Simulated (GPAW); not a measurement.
# Ge3Pd (Pm-3m) in GPAW: further runs

Runs on Ge3Pd. Level: PBEsol. Tasks: relaxation of cell and atoms.

All numbers are computed with GPAW 26.7.0; they aren't measurements. Logs are shortened: lines on timing, memory, paths and dates and some standing lists are left out, and cuts for length are marked. The log counts tension as positive stress, the text compression.

## Step 1: Starting point

Symmetry: Pm-3m, No. 221, cubic system. The conventional cell has a = 4.142 Å, b = 4.142 Å, c = 4.142 Å, α = 90.00°, β = 90.00°, γ = 90.00°. Around Pd (site symmetry m-3m) lie 12 Ge at 2.93 Å. Ge (site symmetry 4/mmm) is surrounded by 4 Pd at 2.93 Å and 8 Ge at 2.93 Å.

The cell comes from a database or a generator and needn't be the stable form of this composition.

## Step 2: Relaxation of cell and atoms, PBEsol, target pressure 10 GPa, at which the enthalpy is minimised

Contents of run.py:

```python
from ase import Atoms
from ase.filters import FrechetCellFilter
from ase.io import write
from ase.optimize import BFGS
from ase.units import GPa
from gpaw import GPAW, PW, setup_paths

setup_paths.insert(0, '.')

atoms = Atoms(['Pd', 'Ge', 'Ge', 'Ge'],
              cell=[[4.142023, 0.0, 0.0],
                    [0.0, 4.142023, 0.0],
                    [0.0, 0.0, 4.142023]],
              scaled_positions=[[0.0, 0.0, 0.0],
                                [0.5, 0.5, 0.0],
                                [0.5, 0.0, 0.5],
                                [0.0, 0.5, 0.5]],
              pbc=True)

calc = GPAW(mode=PW(600),
            xc='PBEsol',
            kpts={'size': (7, 7, 7), 'gamma': True},
            occupations={'name': 'fermi-dirac', 'width': 0.05},
            nbands=27,
            convergence={'density': 1e-05, 'forces': 0.0001},
            maxiter=150,
            txt='gpaw.txt')
atoms.calc = calc
opt = BFGS(FrechetCellFilter(atoms, scalar_pressure=10 * GPa), trajectory='relax.traj', logfile='-')
done = opt.run(fmax=0.02, steps=60)
calc.write('gs.gpw')
write('result.traj', atoms)
print('Converged:', done)
print('Cell:', atoms.cell.cellpar().round(4))
print('Volume:', round(atoms.get_volume(), 4))
print(atoms.get_scaled_positions().round(5))
```

Potentials or basis: PAW data sets generated in the run's folder for this functional, pw.

Started as:

```sh
> gpaw-setup -f PBEsol Ge Pd
> OMP_NUM_THREADS=1 python run.py
```

gpaw.txt:

```text
__  _  _
 | _ |_)|_||  |
 |__||  | ||/\| - 26.7.0

Input parameters:
  mode=PW(ecut=600.0),
  convergence={'density': 1e-05, 'forces': 0.0001},
  kpts=MonkhorstPack(size=(7, 7, 7), gamma=True),
  maxiter=150,
  nbands=27,
  occupations=Occupations(name='fermi-dirac', width=0.05),
  xc=XC(name='PBEsol')

Diagonalizing LCAO Hamiltonian
Converting LCAO to pw mode
    .---------.
   /|         |
  / |         |
 *  |         |
 |Ge|         |
 |  .---------.
 | /  Ge     /
 |/    Ge   /
 Pd--------*

Atoms  # Å, Bohr magnetons
|   | symbol |        x |        y |        z |    initial magnetic moments |
|---|--------|----------|----------|----------|-----------------------------|
| 0 |     Pd | 0.000000 | 0.000000 | 0.000000 | ( 0.0000,  0.0000,  0.0000) |
| 1 |     Ge | 2.071012 | 2.071012 | 0.000000 | ( 0.0000,  0.0000,  0.0000) |
| 2 |     Ge | 2.071012 | 0.000000 | 2.071012 | ( 0.0000,  0.0000,  0.0000) |
| 3 |     Ge | 0.000000 | 2.071012 | 2.071012 | ( 0.0000,  0.0000,  0.0000) |

Unit cell  # Å
| periodic |        x |        y |        z |  lengths |    angles |
|----------|----------|----------|----------|----------|-----------|
|      yes | 4.142023 | 0.000000 | 0.000000 | 4.142023 | 90.000000 |
|      yes | 0.000000 | 4.142023 | 0.000000 | 4.142023 | 90.000000 |
|      yes | 0.000000 | 0.000000 | 4.142023 | 4.142023 | 90.000000 |

Number of symmetries: 48
Symmetry operations  # r_c * U_cc + t_c -> r_c
|    | kind |            matrix            |
|----|------|------------------------------|
|  0 |  E   |  1, 0, 0,  0, 1, 0,  0, 0, 1 |
|  1 |  σ   |  1, 0, 0,  0, 1, 0,  0, 0,-1 |
|  2 |  σ   |  1, 0, 0,  0, 0, 1,  0, 1, 0 |
|  3 |  C4  |  1, 0, 0,  0, 0, 1,  0,-1, 0 |
|  4 |  C4  |  1, 0, 0,  0, 0,-1,  0, 1, 0 |
|  5 |  σ   |  1, 0, 0,  0, 0,-1,  0,-1, 0 |
|  6 |  σ   |  1, 0, 0,  0,-1, 0,  0, 0, 1 |
|  7 |  C2  |  1, 0, 0,  0,-1, 0,  0, 0,-1 |
|  8 |  σ   |  0, 1, 0,  1, 0, 0,  0, 0, 1 |
|  9 |  C2  |  0, 1, 0,  1, 0, 0,  0, 0,-1 |
| 10 |  C3  |  0, 1, 0,  0, 0, 1,  1, 0, 0 |
| 11 |  S6  |  0, 1, 0,  0, 0, 1, -1, 0, 0 |
| 12 |  S6  |  0, 1, 0,  0, 0,-1,  1, 0, 0 |
| 13 |  C3  |  0, 1, 0,  0, 0,-1, -1, 0, 0 |
[... 207 lines left out ...]
|          6 |         4.797 |     2.000 |
|          7 |         4.797 |     2.000 |
|          8 |         4.797 |     2.000 |
|          9 |         5.631 |     2.000 |
|         10 |         5.631 |     2.000 |
|         11 |         5.631 |     2.000 |
[... 8 lines left out ...]
|         20 |        13.900 |     0.000 |
|         21 |        17.196 |     0.000 |
|        ... |               |           |
|         26 |        18.956 |     0.000 |

No gap
No difference between direct/indirect transitions

Stress tensor  # eV/Ang^3
|         x |         y |        z |
|-----------|-----------|----------|
|  0.029947 | -0.000000 | 0.000000 |
| -0.000000 |  0.029947 | 0.000000 |
|  0.000000 |  0.000000 | 0.029947 |

Forces  # eV/Ang
|       x |       y |       z |
|---------|---------|---------|
| 0.00000 | 0.00000 | 0.00000 |  # Pd   0
| 0.00000 | 0.00000 | 0.00000 |  # Ge   1
| 0.00000 | 0.00000 | 0.00000 |  # Ge   2
| 0.00000 | 0.00000 | 0.00000 |  # Ge   3

Interpolating wave functions to new cell

         Ge
            Ge
              Ge
       Pd

Atoms  # Å, Bohr magnetons
|   | symbol |        x |        y |        z |    initial magnetic moments |
|---|--------|----------|----------|----------|-----------------------------|
| 0 |     Pd | 0.000000 | 0.000000 | 0.000000 | ( 0.0000,  0.0000,  0.0000) |
| 1 |     Ge | 2.058910 | 2.058910 | 0.000000 | ( 0.0000,  0.0000,  0.0000) |
| 2 |     Ge | 2.058910 | 0.000000 | 2.058910 | ( 0.0000,  0.0000,  0.0000) |
| 3 |     Ge | 0.000000 | 2.058910 | 2.058910 | ( 0.0000,  0.0000,  0.0000) |

Unit cell  # Å
| periodic |        x |        y |        z |  lengths |    angles |
|----------|----------|----------|----------|----------|-----------|
|      yes | 4.117821 | 0.000000 | 0.000000 | 4.117821 | 90.000000 |
|      yes | 0.000000 | 4.117821 | 0.000000 | 4.117821 | 90.000000 |
|      yes | 0.000000 | 0.000000 | 4.117821 | 4.117821 | 90.000000 |

Number of symmetries: 48
Symmetry operations  # r_c * U_cc + t_c -> r_c
|    | kind |            matrix            |
|----|------|------------------------------|
|  0 |  E   |  1, 0, 0,  0, 1, 0,  0, 0, 1 |
|  1 |  σ   |  1, 0, 0,  0, 1, 0,  0, 0,-1 |
|  2 |  σ   |  1, 0, 0,  0, 0, 1,  0, 1, 0 |
|  3 |  C4  |  1, 0, 0,  0, 0, 1,  0,-1, 0 |
|  4 |  C4  |  1, 0, 0,  0, 0,-1,  0, 1, 0 |
|  5 |  σ   |  1, 0, 0,  0, 0,-1,  0,-1, 0 |
|  6 |  σ   |  1, 0, 0,  0,-1, 0,  0, 0, 1 |
|  7 |  C2  |  1, 0, 0,  0,-1, 0,  0, 0,-1 |
|  8 |  σ   |  0, 1, 0,  1, 0, 0,  0, 0, 1 |
|  9 |  C2  |  0, 1, 0,  1, 0, 0,  0, 0,-1 |
| 10 |  C3  |  0, 1, 0,  0, 0, 1,  1, 0, 0 |
| 11 |  S6  |  0, 1, 0,  0, 0, 1, -1, 0, 0 |
| 12 |  S6  |  0, 1, 0,  0, 0,-1,  1, 0, 0 |
| 13 |  C3  |  0, 1, 0,  0, 0,-1, -1, 0, 0 |
[... 206 lines left out ...]
|          6 |         4.952 |     2.000 |
|          7 |         4.952 |     2.000 |
|          8 |         4.952 |     2.000 |
|          9 |         5.797 |     2.000 |
|         10 |         5.797 |     2.000 |
|         11 |         5.797 |     2.000 |
[... 8 lines left out ...]
|         20 |        14.209 |     0.000 |
|         21 |        17.484 |     0.000 |
|        ... |               |           |
|         26 |        19.376 |     0.000 |

No gap
No difference between direct/indirect transitions

Stress tensor  # eV/Ang^3
|        x |        y |        z |
|----------|----------|----------|
| 0.020893 | 0.000000 | 0.000000 |
| 0.000000 | 0.020893 | 0.000000 |
| 0.000000 | 0.000000 | 0.020893 |

Forces  # eV/Ang
|        x |        y |       z |
|----------|----------|---------|
| -0.00000 | -0.00000 | 0.00000 |  # Pd   0
|  0.00000 | -0.00000 | 0.00000 |  # Ge   1
|  0.00000 |  0.00000 | 0.00000 |  # Ge   2
| -0.00000 |  0.00000 | 0.00000 |  # Ge   3

Interpolating wave functions to new cell

         Ge
            Ge
              Ge
       Pd
[... 280 lines left out ...]
         Ge
            Ge
              Ge
       Pd

Atoms  # Å, Bohr magnetons
|   | symbol |        x |        y |         z |    initial magnetic moments |
|---|--------|----------|----------|-----------|-----------------------------|
| 0 |     Pd | 0.000000 | 0.000000 |  0.000000 | ( 0.0000,  0.0000,  0.0000) |
| 1 |     Ge | 1.984737 | 1.984737 | -0.000000 | ( 0.0000,  0.0000,  0.0000) |
| 2 |     Ge | 1.984737 | 0.000000 |  1.984737 | ( 0.0000,  0.0000,  0.0000) |
| 3 |     Ge | 0.000000 | 1.984737 |  1.984737 | ( 0.0000,  0.0000,  0.0000) |

Unit cell  # Å
| periodic |         x |         y |         z |  lengths |    angles |
|----------|-----------|-----------|-----------|----------|-----------|
|      yes |  3.969474 |  0.000000 | -0.000000 | 3.969474 | 90.000000 |
|      yes |  0.000000 |  3.969474 | -0.000000 | 3.969474 | 90.000000 |
|      yes | -0.000000 | -0.000000 |  3.969474 | 3.969474 | 90.000000 |

Number of symmetries: 48
Symmetry operations  # r_c * U_cc + t_c -> r_c
|    | kind |            matrix            |
|----|------|------------------------------|
|  0 |  E   |  1, 0, 0,  0, 1, 0,  0, 0, 1 |
|  1 |  σ   |  1, 0, 0,  0, 1, 0,  0, 0,-1 |
|  2 |  σ   |  1, 0, 0,  0, 0, 1,  0, 1, 0 |
|  3 |  C4  |  1, 0, 0,  0, 0, 1,  0,-1, 0 |
|  4 |  C4  |  1, 0, 0,  0, 0,-1,  0, 1, 0 |
|  5 |  σ   |  1, 0, 0,  0, 0,-1,  0,-1, 0 |
|  6 |  σ   |  1, 0, 0,  0,-1, 0,  0, 0, 1 |
|  7 |  C2  |  1, 0, 0,  0,-1, 0,  0, 0,-1 |
|  8 |  σ   |  0, 1, 0,  1, 0, 0,  0, 0, 1 |
|  9 |  C2  |  0, 1, 0,  1, 0, 0,  0, 0,-1 |
| 10 |  C3  |  0, 1, 0,  0, 0, 1,  1, 0, 0 |
| 11 |  S6  |  0, 1, 0,  0, 0, 1, -1, 0, 0 |
| 12 |  S6  |  0, 1, 0,  0, 0,-1,  1, 0, 0 |
| 13 |  C3  |  0, 1, 0,  0, 0,-1, -1, 0, 0 |
| 14 |  C4  |  0, 1, 0, -1, 0, 0,  0, 0, 1 |
| 15 |  S4  |  0, 1, 0, -1, 0, 0,  0, 0,-1 |
| 16 |  C3  |  0, 0, 1,  1, 0, 0,  0, 1, 0 |
| 17 |  S6  |  0, 0, 1,  1, 0, 0,  0,-1, 0 |
| 18 |  σ   |  0, 0, 1,  0, 1, 0,  1, 0, 0 |
| 19 |  C4  |  0, 0, 1,  0, 1, 0, -1, 0, 0 |
| 20 |  C2  |  0, 0, 1,  0,-1, 0,  1, 0, 0 |
| 21 |  S4  |  0, 0, 1,  0,-1, 0, -1, 0, 0 |
[... 237 lines left out ...]
         Ge
            Ge
              Ge
       Pd

Atoms  # Å, Bohr magnetons
|   | symbol |        x |        y |         z |    initial magnetic moments |
|---|--------|----------|----------|-----------|-----------------------------|
| 0 |     Pd | 0.000000 | 0.000000 |  0.000000 | ( 0.0000,  0.0000,  0.0000) |
| 1 |     Ge | 1.982413 | 1.982413 | -0.000000 | ( 0.0000,  0.0000,  0.0000) |
| 2 |     Ge | 1.982413 | 0.000000 |  1.982413 | ( 0.0000,  0.0000,  0.0000) |
| 3 |     Ge | 0.000000 | 1.982413 |  1.982413 | ( 0.0000,  0.0000,  0.0000) |

Unit cell  # Å
| periodic |         x |         y |        z |  lengths |    angles |
|----------|-----------|-----------|----------|----------|-----------|
|      yes |  3.964826 |  0.000000 | 0.000000 | 3.964826 | 90.000000 |
|      yes |  0.000000 |  3.964826 | 0.000000 | 3.964826 | 90.000000 |
|      yes | -0.000000 | -0.000000 | 3.964826 | 3.964826 | 90.000000 |

Number of symmetries: 48
Symmetry operations  # r_c * U_cc + t_c -> r_c
|    | kind |            matrix            |
|----|------|------------------------------|
|  0 |  E   |  1, 0, 0,  0, 1, 0,  0, 0, 1 |
|  1 |  σ   |  1, 0, 0,  0, 1, 0,  0, 0,-1 |
|  2 |  σ   |  1, 0, 0,  0, 0, 1,  0, 1, 0 |
|  3 |  C4  |  1, 0, 0,  0, 0, 1,  0,-1, 0 |
|  4 |  C4  |  1, 0, 0,  0, 0,-1,  0, 1, 0 |
|  5 |  σ   |  1, 0, 0,  0, 0,-1,  0,-1, 0 |
|  6 |  σ   |  1, 0, 0,  0,-1, 0,  0, 0, 1 |
|  7 |  C2  |  1, 0, 0,  0,-1, 0,  0, 0,-1 |
|  8 |  σ   |  0, 1, 0,  1, 0, 0,  0, 0, 1 |
|  9 |  C2  |  0, 1, 0,  1, 0, 0,  0, 0,-1 |
| 10 |  C3  |  0, 1, 0,  0, 0, 1,  1, 0, 0 |
| 11 |  S6  |  0, 1, 0,  0, 0, 1, -1, 0, 0 |
| 12 |  S6  |  0, 1, 0,  0, 0,-1,  1, 0, 0 |
| 13 |  C3  |  0, 1, 0,  0, 0,-1, -1, 0, 0 |
| 14 |  C4  |  0, 1, 0, -1, 0, 0,  0, 0, 1 |
| 15 |  S4  |  0, 1, 0, -1, 0, 0,  0, 0,-1 |
| 16 |  C3  |  0, 0, 1,  1, 0, 0,  0, 1, 0 |
| 17 |  S6  |  0, 0, 1,  1, 0, 0,  0,-1, 0 |
| 18 |  σ   |  0, 0, 1,  0, 1, 0,  1, 0, 0 |
| 19 |  C4  |  0, 0, 1,  0, 1, 0, -1, 0, 0 |
| 20 |  C2  |  0, 0, 1,  0,-1, 0,  1, 0, 0 |
| 21 |  S4  |  0, 0, 1,  0,-1, 0, -1, 0, 0 |
[... 216 lines left out ...]
No gap
No difference between direct/indirect transitions

Stress tensor  # eV/Ang^3
|         x |         y |         z |
|-----------|-----------|-----------|
| -0.062311 |  0.000000 |  0.000000 |
|  0.000000 | -0.062311 |  0.000000 |
|  0.000000 |  0.000000 | -0.062311 |

Forces  # eV/Ang
|        x |        y |        z |
|----------|----------|----------|
| -0.00000 |  0.00000 |  0.00000 |  # Pd   0
|  0.00000 | -0.00000 |  0.00000 |  # Ge   1
| -0.00000 |  0.00000 | -0.00000 |  # Ge   2
|  0.00000 |  0.00000 |  0.00000 |  # Ge   3

# Writing to gs.gpw (mode='')
```

It took 1.9 min on 1 thread of Arm Neoverse V2, shared host; peak memory 0.24 GiB.

Results:

| Quantity | Value |
| --- | --- |
| Free energy | -19.1291 eV |
| Relaxed volume | 15.58 Å³/atom |
| Relaxed cell | a = 3.965 Å, b = 3.965 Å, c = 3.965 Å, α = 90.00°, β = 90.00°, γ = 90.00° |
| Space group after relaxing (to 0.05 Å) | Pm-3m (No. 221) |
| Energy change on relaxing (the enthalpy is what falls) | +22.1 meV/atom |
| Ionic steps | 5 |
| Pressure after relaxing | 10.0 GPa |
| Band gap on the k mesh | none (metal or under the smearing width) |

The path:
| step | energy change (eV) | largest force (eV/Å) | pressure (GPa) | volume (Å³) |
| --- | --- | --- | --- | --- |
| 1 | 0.0000 | 0.0000 | -4.80 | 71.06 |
| 2 | -0.0318 | 0.0000 | -3.35 | 69.82 |
| 3 | 0.1950 | 0.0000 | 13.74 | 60.89 |
| 4 | 0.0751 | 0.0000 | 9.45 | 62.55 |
| 5 | 0.0885 | 0.0000 | 9.98 | 62.33 |

Final structure:
```xyz
4
Lattice="3.9648 0.0000 0.0000 0.0000 3.9648 0.0000 0.0000 0.0000 3.9648" Properties=species:S:1:pos:R:3 pbc="T T T"
Pd    0.0000    0.0000    0.0000
Ge    1.9824    1.9824    0.0000
Ge    1.9824    0.0000    1.9824
Ge    0.0000    1.9824    1.9824
```

Caveat: the real-space grid changes only in steps as the cell moves.

## Step 3: Relaxation of cell and atoms, PBEsol, target pressure 20 GPa, at which the enthalpy is minimised

run.py: that of step 2 with these lines changed.

```diff
@@ -28,3 +28,3 @@
 atoms.calc = calc
-opt = BFGS(FrechetCellFilter(atoms, scalar_pressure=10 * GPa), trajectory='relax.traj', logfile='-')
+opt = BFGS(FrechetCellFilter(atoms, scalar_pressure=20 * GPa), trajectory='relax.traj', logfile='-')
 done = opt.run(fmax=0.02, steps=60)
```

Potentials or basis: PAW data sets generated in the run's folder for this functional, pw.

Started as:

```sh
> gpaw-setup -f PBEsol Ge Pd
> OMP_NUM_THREADS=1 python run.py
```

Run time: 1.8 min. Hardware: 1 thread of Arm Neoverse V2, shared host; peak memory 0.23 GiB.

Results (log left out):

* Free energy: -18.8076 eV
* Relaxed volume: 14.71 Å³/atom
* Relaxed cell: a = 3.889 Å, b = 3.889 Å, c = 3.889 Å, α = 90.00°, β = 90.00°, γ = 90.00°
* Space group after relaxing (to 0.05 Å): Pm-3m (No. 221)
* Energy change on relaxing (the enthalpy is what falls): +102.4 meV/atom
* Ionic steps: 5
* Pressure after relaxing: 20.0 GPa
* Band gap on the k mesh: none (metal or under the smearing width)

The path:
```tsv
step	energy change (eV)	largest force (eV/Å)	pressure (GPa)	volume (Å³)
1	0.0000	0.0000	-4.80	71.06
2	-0.0465	0.0000	-2.29	69.00
3	0.3440	0.0000	18.20	59.39
4	0.4237	0.0000	20.37	58.73
5	0.4096	0.0000	20.00	58.84
```

Final structure:
```
CELL_PARAMETERS angstrom
3.88944 0.00000 0.00000
0.00000 3.88944 0.00000
0.00000 0.00000 3.88944
ATOMIC_POSITIONS crystal
Pd 0.00000 0.00000 0.00000
Ge 0.50000 0.50000 0.00000
Ge 0.50000 0.00000 0.50000
Ge 0.00000 0.50000 0.50000
```

Levels at points of the mesh, in eV from the Fermi level:
```csv
k point,band 12,band 13,band 14,band 15,band 16,band 17
"(0.00, 0.00, 0.00)",-3.54,-1.33,-1.33,0.46,3.20,3.20
```

Caveat: the real-space grid changes only in steps as the cell moves; the volume moved by over 15 % at a fixed basis, so the end points are rough.

## Step 4: Relaxation of cell and atoms, PBEsol, target pressure 30 GPa, at which the enthalpy is minimised

run.py: that of step 3 with these lines changed.

```diff
@@ -28,3 +28,3 @@
 atoms.calc = calc
-opt = BFGS(FrechetCellFilter(atoms, scalar_pressure=20 * GPa), trajectory='relax.traj', logfile='-')
+opt = BFGS(FrechetCellFilter(atoms, scalar_pressure=30 * GPa), trajectory='relax.traj', logfile='-')
 done = opt.run(fmax=0.02, steps=60)
```

Started as:

```sh
> gpaw-setup -f PBEsol Ge Pd
> OMP_NUM_THREADS=1 python run.py
```

Run time: 1.9 min. Hardware: 1 thread of Arm Neoverse V2, shared host; peak memory 0.23 GiB.

It converged, with:

```
Free energy                                            : -18.4009 eV
Relaxed volume                                         : 14.05 Å³/atom
Relaxed cell                                           : a = 3.831 Å, b = 3.831 Å, c = 3.831 Å, α = 90.00°, β = 90.00°, γ = 90.00°
Space group after relaxing (to 0.05 Å)                 : Pm-3m (No. 221)
Energy change on relaxing (the enthalpy is what falls) : +204.1 meV/atom
Ionic steps                                            : 5
Pressure after relaxing                                : 29.9 GPa
Band gap on the k mesh                                 : none (metal or under the smearing width)
```

The path:
```
step  energy change (eV)  largest force (eV/Å)  pressure (GPa)  volume (Å³)
   1              0.0000                0.0000           -4.80        71.06
   2             -0.0554                0.0000           -1.15        68.18
   3              0.4289                0.0000           20.51        58.69
   4              0.9278                0.0000           32.38        55.64
   5              0.8164                0.0000           29.90        56.21
```

Final structure:
```xyz
4
Lattice="3.8307 0.0000 0.0000 0.0000 3.8307 0.0000 0.0000 0.0000 3.8307" Properties=species:S:1:pos:R:3 pbc="T T T"
Pd    0.0000    0.0000    0.0000
Ge    1.9153    1.9153    0.0000
Ge    1.9153    0.0000    1.9153
Ge    0.0000    1.9153    1.9153
```

Levels at points of the mesh, in eV from the Fermi level:
| k point | band 11 | band 12 | band 13 | band 14 | band 15 | band 16 | band 17 | band 18 |
| --- | --- | --- | --- | --- | --- | --- | --- | --- |
| (0.00, 0.00, 0.00) | -3.80 | -3.80 | -1.24 | -1.24 | 0.35 | 3.23 | 3.23 | 3.23 |

Caveat: the real-space grid changes only in steps as the cell moves; the volume moved by over 15 % at a fixed basis, so the end points are rough.

## Step 5: The runs side by side

| cell | target pressure | gap on the mesh (eV) | pressure (GPa) |
| --- | --- | --- | --- |
| relaxed to 10 GPa | 10 GPa | none | 10.0 |
| relaxed to 20 GPa | 20 GPa | none | 20.0 |
| relaxed to 30 GPa | 30 GPa | none | 29.9 |

Alike in all rows: task relaxation of cell and atoms; level PBEsol; potentials or basis PAW data sets generated in the run's folder for this functional, pw; no spin polarisation; k mesh 7 × 7 × 7; cutoff (eV) 600; smearing fermi-dirac 0.05 eV.

Caveats: the real-space grid changes only in steps as the cell moves; the volume moved by over 15 % at a fixed basis, so the end points are rough (some runs).

Total energies depend on the potentials used, so only differences within one code and one set of settings carry meaning.
